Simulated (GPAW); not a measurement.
# Al2O3 (R-3c) in GPAW: single point with LDA

Aim: the single point of Al2O3 with LDA.

Program: GPAW 26.7.0. These are calculated values, not measurements. Logs are shortened: lines on timing, memory, paths and dates and some standing lists are left out, and cuts for length are marked. The log counts tension as positive stress, the text compression.

## 1. The structure

It takes space group R-3c (No. 167, trigonal). The conventional cell has a = 4.760 Å, b = 4.760 Å, c = 12.996 Å, α = 90.00°, β = 90.00°, γ = 120.00°. Al (site symmetry 3) has 6 O at 1.85 to 1.97 Å as nearest neighbours. O (site symmetry 2) has 4 Al at 1.85 to 1.97 Å as nearest neighbours.

## 2. Single point, LDA

run.py

```python
from ase import Atoms
from ase.dft.bandgap import bandgap
from ase.io import write
from ase.units import GPa
from gpaw import GPAW, PW

atoms = Atoms(['Al', 'Al', 'Al', 'Al', 'O', 'O', 'O', 'O', 'O', 'O'],
              cell=[[2.38025, 1.3742379782, 4.3318666667],
                    [-2.38025, 1.3742379782, 4.3318666667],
                    [0.0, -2.7484759565, 4.3318666667]],
              scaled_positions=[[0.35216, 0.35216, 0.35216],
                                [0.14784, 0.14784, 0.14784],
                                [0.64784, 0.64784, 0.64784],
                                [0.85216, 0.85216, 0.85216],
                                [0.55668, 0.94332, 0.25],
                                [0.25, 0.55668, 0.94332],
                                [0.94332, 0.25, 0.55668],
                                [0.44332, 0.05668, 0.75],
                                [0.75, 0.44332, 0.05668],
                                [0.05668, 0.75, 0.44332]],
              pbc=True)

calc = GPAW(mode=PW(500),
            xc='LDA',
            kpts={'size': (6, 6, 6), 'gamma': True},
            occupations={'name': 'fermi-dirac', 'width': 0.05},
            nbands=44,
            maxiter=120,
            txt='gpaw.txt')
atoms.calc = calc
energy = atoms.get_potential_energy()
forces = atoms.get_forces()
stress = atoms.get_stress()
calc.write('gs.gpw')
write('result.traj', atoms)
print(f'Energy: {energy:.6f} eV')
print('Forces (eV/A):')
print(forces.round(4))
print('Stress (GPa):', (stress / GPa).round(3))
print('Fermi level:', round(calc.get_fermi_level(), 4), 'eV')
print(f'Gap: {bandgap(calc)[0]:.4f} eV, direct: {bandgap(calc, direct=True)[0]:.4f} eV')
```

Potentials or basis: the program's PAW data sets (release 1.2.1) made for this functional, pw.

Started as:

```sh
> OMP_NUM_THREADS=1 python run.py
```

gpaw.txt:

```text
__  _  _
 | _ |_)|_||  |
 |__||  | ||/\| - 26.7.0

Input parameters:
  mode=PW(ecut=500.0),
  kpts=MonkhorstPack(size=(6, 6, 6), gamma=True),
  maxiter=120,
  nbands=44,
  occupations=Occupations(name='fermi-dirac', width=0.05),
  xc=XC(name='LDA')

Diagonalizing LCAO Hamiltonian
Converting LCAO to pw mode

            Al

           OAl
                O
         O     O
        O
            AO

            Al

Atoms  # Å, Bohr magnetons
|   | symbol |         x |         y |         z |    initial magnetic moments |
|---|--------|-----------|-----------|-----------|-----------------------------|
| 0 |     Al | -0.000000 | -0.000000 |  4.576530 | ( 0.0000,  0.0000,  0.0000) |
| 1 |     Al | -0.000000 | -0.000000 |  1.921270 | ( 0.0000,  0.0000,  0.0000) |
| 2 |     Al | -0.000000 | -0.000000 |  8.419070 | ( 0.0000,  0.0000,  0.0000) |
| 3 |     Al |  0.000000 | -0.000000 | 11.074330 | ( 0.0000,  0.0000,  0.0000) |
| 4 |      O | -0.920300 |  1.374238 |  7.580767 | ( 0.0000,  0.0000,  0.0000) |
| 5 |      O | -0.729975 | -1.484122 |  7.580767 | ( 0.0000,  0.0000,  0.0000) |
| 6 |      O |  1.650275 |  0.109884 |  7.580767 | ( 0.0000,  0.0000,  0.0000) |
| 7 |      O |  0.920300 | -1.374238 |  5.414833 | ( 0.0000,  0.0000,  0.0000) |
| 8 |      O |  0.729975 |  1.484122 |  5.414833 | ( 0.0000,  0.0000,  0.0000) |
| 9 |      O | -1.650275 | -0.109884 |  5.414833 | ( 0.0000,  0.0000,  0.0000) |

Unit cell  # Å
| periodic |         x |         y |        z |  lengths |    angles |
|----------|-----------|-----------|----------|----------|-----------|
|      yes |  2.380250 |  1.374238 | 4.331867 | 5.130223 | 55.286671 |
|      yes | -2.380250 |  1.374238 | 4.331867 | 5.130223 | 55.286671 |
|      yes |  0.000000 | -2.748476 | 4.331867 | 5.130223 | 55.286671 |

Number of symmetries: 6
Symmetry operations  # r_c * U_cc + t_c -> r_c
|   | kind |            matrix            |
|---|------|------------------------------|
| 0 |  E   |  1, 0, 0,  0, 1, 0,  0, 0, 1 |
| 1 |  C3  |  0, 1, 0,  0, 0, 1,  1, 0, 0 |
| 2 |  C3  |  0, 0, 1,  1, 0, 0,  0, 1, 0 |
| 3 |  S6  |  0, 0,-1, -1, 0, 0,  0,-1, 0 |
| 4 |  S6  |  0,-1, 0,  0, 0,-1, -1, 0, 0 |
| 5 |  i   | -1, 0, 0,  0,-1, 0,  0, 0,-1 |

BZ-sampling:
  Number of BZ points: 216
  Number of IBZ points: 40

  Monkhorst-Pack size: [6, 6, 6]
  Monkhorst-Pack shift: [0.08333333333333333, 0.08333333333333333, 0.08333333333333333]

K-points  # in reciprocal-cell coordinates
|     |                                coordinates |     weight |
|-----|--------------------------------------------|------------|
|   0 | (  0.00000000,   0.00000000,   0.00000000) | 0.00462963 |
|   1 | (  0.16666667,   0.00000000,  -0.16666667) | 0.02777778 |
|   2 | (  0.16666667,   0.00000000,   0.00000000) | 0.02777778 |
|   3 | (  0.16666667,   0.16666667,  -0.16666667) | 0.02777778 |
|   4 | (  0.16666667,   0.16666667,   0.00000000) | 0.02777778 |
|   5 | (  0.16666667,   0.16666667,   0.16666667) | 0.00925926 |
|   6 | (  0.33333333,  -0.16666667,  -0.33333333) | 0.02777778 |
|   7 | (  0.33333333,  -0.16666667,  -0.16666667) | 0.02777778 |
|   8 | (  0.33333333,  -0.16666667,   0.00000000) | 0.02777778 |
|   9 | (  0.33333333,  -0.16666667,   0.16666667) | 0.02777778 |
| ... |                                            |            |
|  39 | (  0.50000000,   0.50000000,   0.50000000) | 0.00462963 |

Plane wave coefficients: 2175
Cutoff: 500.0 eV

Spin-components: 1 (collinear spins)
Bands:           44
Projectors:      50
Spin-degeneracy: 2
Datatype:        complex128

Parallelization:
  kpt:    1
  domain: 1
  band:   1

Density:
  Valence electrons: 48.0
  Components: 1
  Grid points: [27 27 27]
  Charge: 0.0  # |e|

Potential:
  Grid points: [27 27 27]

species:
  Al:
    name:    Aluminium
    Z:       13.0
    valence: 3
    core:    10
    charge:  0.0  # [|e|]
    compensation charges:
      type: gauss
      rc: 0.34  # [Å]
      lmax: 2
    cutoffs:
      filter: 1.91  # [Å]
      core: 2.36  # [Å]
    projectors
    | kind |    occ | energy [eV] | rcut [Å] |
    |------|--------|-------------|----------|
    |   3s |  2.000 |      -7.830 |    1.085 |
    |   3p |  1.000 |      -2.783 |    1.085 |
    |    s |        |      19.382 |    1.085 |
    |    p |        |      24.428 |    1.085 |
    |    d |        |       0.000 |    1.085 |

    Using partial waves for Al as LCAO basis

  O:
    name:    Oxygen
    Z:       8.0
    valence: 6
    core:    2
    charge:  0.0  # [|e|]
    compensation charges:
      type: gauss
      rc: 0.21  # [Å]
      lmax: 2
    cutoffs:
      filter: 1.17  # [Å]
      core: 0.83  # [Å]
    projectors
    | kind |    occ | energy [eV] | rcut [Å] |
    |------|--------|-------------|----------|
    |   2s |  2.000 |     -23.752 |    0.688 |
    |   2p |  4.000 |      -9.195 |    0.598 |
    |    s |        |       3.459 |    0.688 |
    |    p |        |      18.016 |    0.598 |
    |    d |        |       0.000 |    0.619 |

    Using partial waves for O as LCAO basis

Reference energy: -38481.133639  # eV

eigensolver:
  PPCG
  Converge bands: occupied
  niter=2

density mixing:
  MSR1-Mixer
  Pratt-step length: 0.05
  Maximum mixing coefficient: 0.75
  Old densities: 10
  SVD Regularization: 0.005
  Good broyden scale: 1.0
  Trust region scale: 1.0
  Backstep threshold: 4.0
  History deletion threshold: 6.0
  Fourier metric: weight=20.0, sigma=0.015

occupation numbers:
  Fermi-Dirac:
    width: 0.0500  # eV

poisson solver:
  ecut: 4000.0  # eV

xc functional:
  name: None

convergence criteria:
- Maximum [total energy] change in last 3 cyles: 0.0005 eV / valence electron
- Maximum integral of absolute [dens]ity change: 0.0001 electrons / valence electron
- Maximum integral of absolute [eigenst]ate change: 4e-08 eV^2 / valence electron
maximum number of iterations: 120

SCF iterations
|iter     | |      energy | eigst |  dens |
|---------|-|-------------|-------|-------|
|iter:   1| |  -87.928995 | +0.09 |       |
|iter:   2| |  -86.382486 | -2.06 | -0.73 |
|iter:   3| |  -81.529403 | -1.29 | -0.79 |
|iter:   4| |  -81.487533 | -2.93 | -1.35 |
|iter:   5| |  -81.486931 | -3.90 | -1.68 |
|iter:   6| |  -81.487059c| -5.99 | -2.91 |
|iter:   7| |  -81.487074c| -6.99 | -3.35 |
|iter:   8| |  -81.487074c| -7.59c| -4.59c|

Converged in 8 steps
Energy contributions relative to reference atoms: (reference = -38481.133639)

Energy contributions:
  Kinetic:          68.774861
  Coulomb:         -56.872967
  Zero:              0.116758
  External:          0.000000
  Xc:              -93.505727
  Entropy:          -0.000000
  Spinorbit:         0.000000
  ----------------------------
  Free energy:     -81.487074
  Extrapolated:    -81.487074

dipole moment: (-0.000000, -0.000000, -0.000003)  # |e|*Ang

Fermi level: 7.408
Eigenvalues  # (at kpt = [0.000, 0.000, 0.000])
| band index |      eig [eV] | occ [0-2] |
|------------|---------------|-----------|
|          0 |       -13.156 |     2.000 |
|        ... |               |           |
|         16 |         4.465 |     2.000 |
|         17 |         4.596 |     2.000 |
|         18 |         4.596 |     2.000 |
|         19 |         5.414 |     2.000 |
|         20 |         5.414 |     2.000 |
|         21 |         5.892 |     2.000 |
[... 8 lines left out ...]
|         30 |        18.047 |     0.000 |
|         31 |        18.047 |     0.000 |
|        ... |               |           |
|         43 |        25.504 |     0.000 |

Gap: 6.122 eV
Transition (v -> c):
  (s=0, k=0, n=23, [0.00, 0.00, 0.00]) -> (s=0, k=0, n=24, [0.00, 0.00, 0.00])
No difference between direct/indirect transitions

Forces  # eV/Ang
|        x |        y |        z |
|----------|----------|----------|
| -0.00000 |  0.00000 | -0.05814 |  # Al   0
|  0.00000 | -0.00000 |  0.05814 |  # Al   1
|  0.00000 | -0.00000 |  0.05814 |  # Al   2
| -0.00000 |  0.00000 | -0.05814 |  # Al   3
| -0.17188 | -0.00005 | -0.00003 |  # O    4
|  0.08598 | -0.14883 | -0.00003 |  # O    5
|  0.08590 |  0.14888 | -0.00003 |  # O    6
|  0.17188 |  0.00005 |  0.00003 |  # O    7
| -0.08598 |  0.14883 |  0.00003 |  # O    8
| -0.08590 | -0.14888 |  0.00003 |  # O    9

Stress tensor  # eV/Ang^3
|         x |        y |         z |
|-----------|----------|-----------|
|  0.174407 | 0.000000 | -0.000000 |
|  0.000000 | 0.174407 |  0.000000 |
| -0.000000 | 0.000000 |  0.180207 |

# Writing to gs.gpw (mode='')
```

It took 72 s on 1 thread of AMD EPYC 7R43 (Zen 3), shared host; peak memory 0.24 GiB.

These settings aren't checked as converged: the numbers below hold their error.

What came out:

```
Free energy            : -81.4871 eV
Pressure               : -28.3 GPa
Largest force          : 0.172 eV/Å
Band gap on the k mesh : 6.12 eV, direct
```

Caveat: the cutoff is short for stress and forces, so pressures can be off by a GPa or more; the pressure on the cell as given is tens of GPa.
